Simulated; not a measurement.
Program: an electronic-structure code.

The input (input.yaml):

```yaml
accuracy: low
crystal:
  lattice:
    - [0.0, 5.76912, 5.76912]
    - [5.76912, 0.0, 5.76912]
    - [5.76912, 5.76912, 0.0]
  atoms:
    - { symbol: H, position: [0.86029509, -0.12700439, -0.25123877] }
    - { symbol: H, position: [0.54236949, 0.65038376, 0.46156139] }
    - { symbol: S, position: [-0.00442735, -0.04236174, 0.07895285] }
    - { symbol: H, position: [-0.13320701, 0.48395008, 0.6909045] }
    - { symbol: H, position: [-0.87093458, 1.61183366, 0.88009155] }
    - { symbol: S, position: [0.0968995, -0.03998325, 0.47509197] }
    - { symbol: H, position: [-0.6898983, 0.99843154, 1.20427279] }
    - { symbol: H, position: [0.69986381, 0.8776381, 0.39840048] }
    - { symbol: S, position: [0.05599352, 0.44423932, -0.05107679] }
    - { symbol: H, position: [0.03345107, 1.01856147, 0.3415154] }
    - { symbol: H, position: [0.43437714, 0.49900164, 1.1494476] }
    - { symbol: S, position: [0.01311534, 0.46045259, 0.50866042] }
    - { symbol: H, position: [1.51147972, -0.27421644, -0.07190552] }
    - { symbol: H, position: [1.16091448, 0.41875521, -0.24695417] }
    - { symbol: S, position: [0.4745838, -0.05339559, 0.04056304] }
    - { symbol: H, position: [0.38729237, 0.68144226, 0.31943373] }
    - { symbol: H, position: [-0.04334742, 0.32217865, 1.49724655] }
    - { symbol: S, position: [0.49908853, 0.02368607, 0.48348098] }
    - { symbol: H, position: [0.83249804, 0.85454335, -0.14982913] }
    - { symbol: H, position: [0.57685473, 0.99094766, 0.60505293] }
    - { symbol: S, position: [0.4267132, 0.59235885, -0.02254074] }
    - { symbol: H, position: [1.04334853, 0.79655934, 1.07912895] }
    - { symbol: S, position: [0.47040651, 0.5386647, 0.47013761] }
total_charge: -1
basis:
  ecutwfc: 420.0
kpoints:
  mp_grid: { grid: [2, 2, 2] }
hamiltonian:
  xc: pbe
scf:
  occupations: { method: fermi_dirac, width: 0.05 }
  lower_state_search: "off"
  max_iter: 95
md:
  timestep: 0.5
  n_steps: 25
  ensemble: berendsen
  temperature: 800.0
  initial_velocities: maxwell_boltzmann
  seed: 562242
  friction: 0.005
```

Command:

```bash
$ dft run input.yaml --threads 1 --pin off --max-ram 3072MiB --backend cpu --events-out ev --progress --plain --runs-dir out
```

**Question.** What does the program answer?

**Answer.** The input was rejected before any iteration.

```
Error: YAML parse error: error: line 45 column 13: unknown variant `berendsen`, expected one of nve, nve_milne, nvt_langevin, nvt_nose_hoover, npt_langevin
  --> <input>:45:13
   |
43 |   timestep: 0.5
44 |   n_steps: 25
45 |   ensemble: berendsen
   |             ^ unknown variant `berendsen`, expected one of nve, nve_milne, nvt_langevin, nvt_nose_hoover, npt_langevin
46 |   temperature: 800.0
47 |   initial_velocities: maxwell_boltzmann
```

Run time: the PBE dynamics run behind this (23 atoms in its input) lasted 0.02 s of wall time on one thread of AMD EPYC 9R45 (Zen 5). The host was shared with other jobs. The program was a development build.
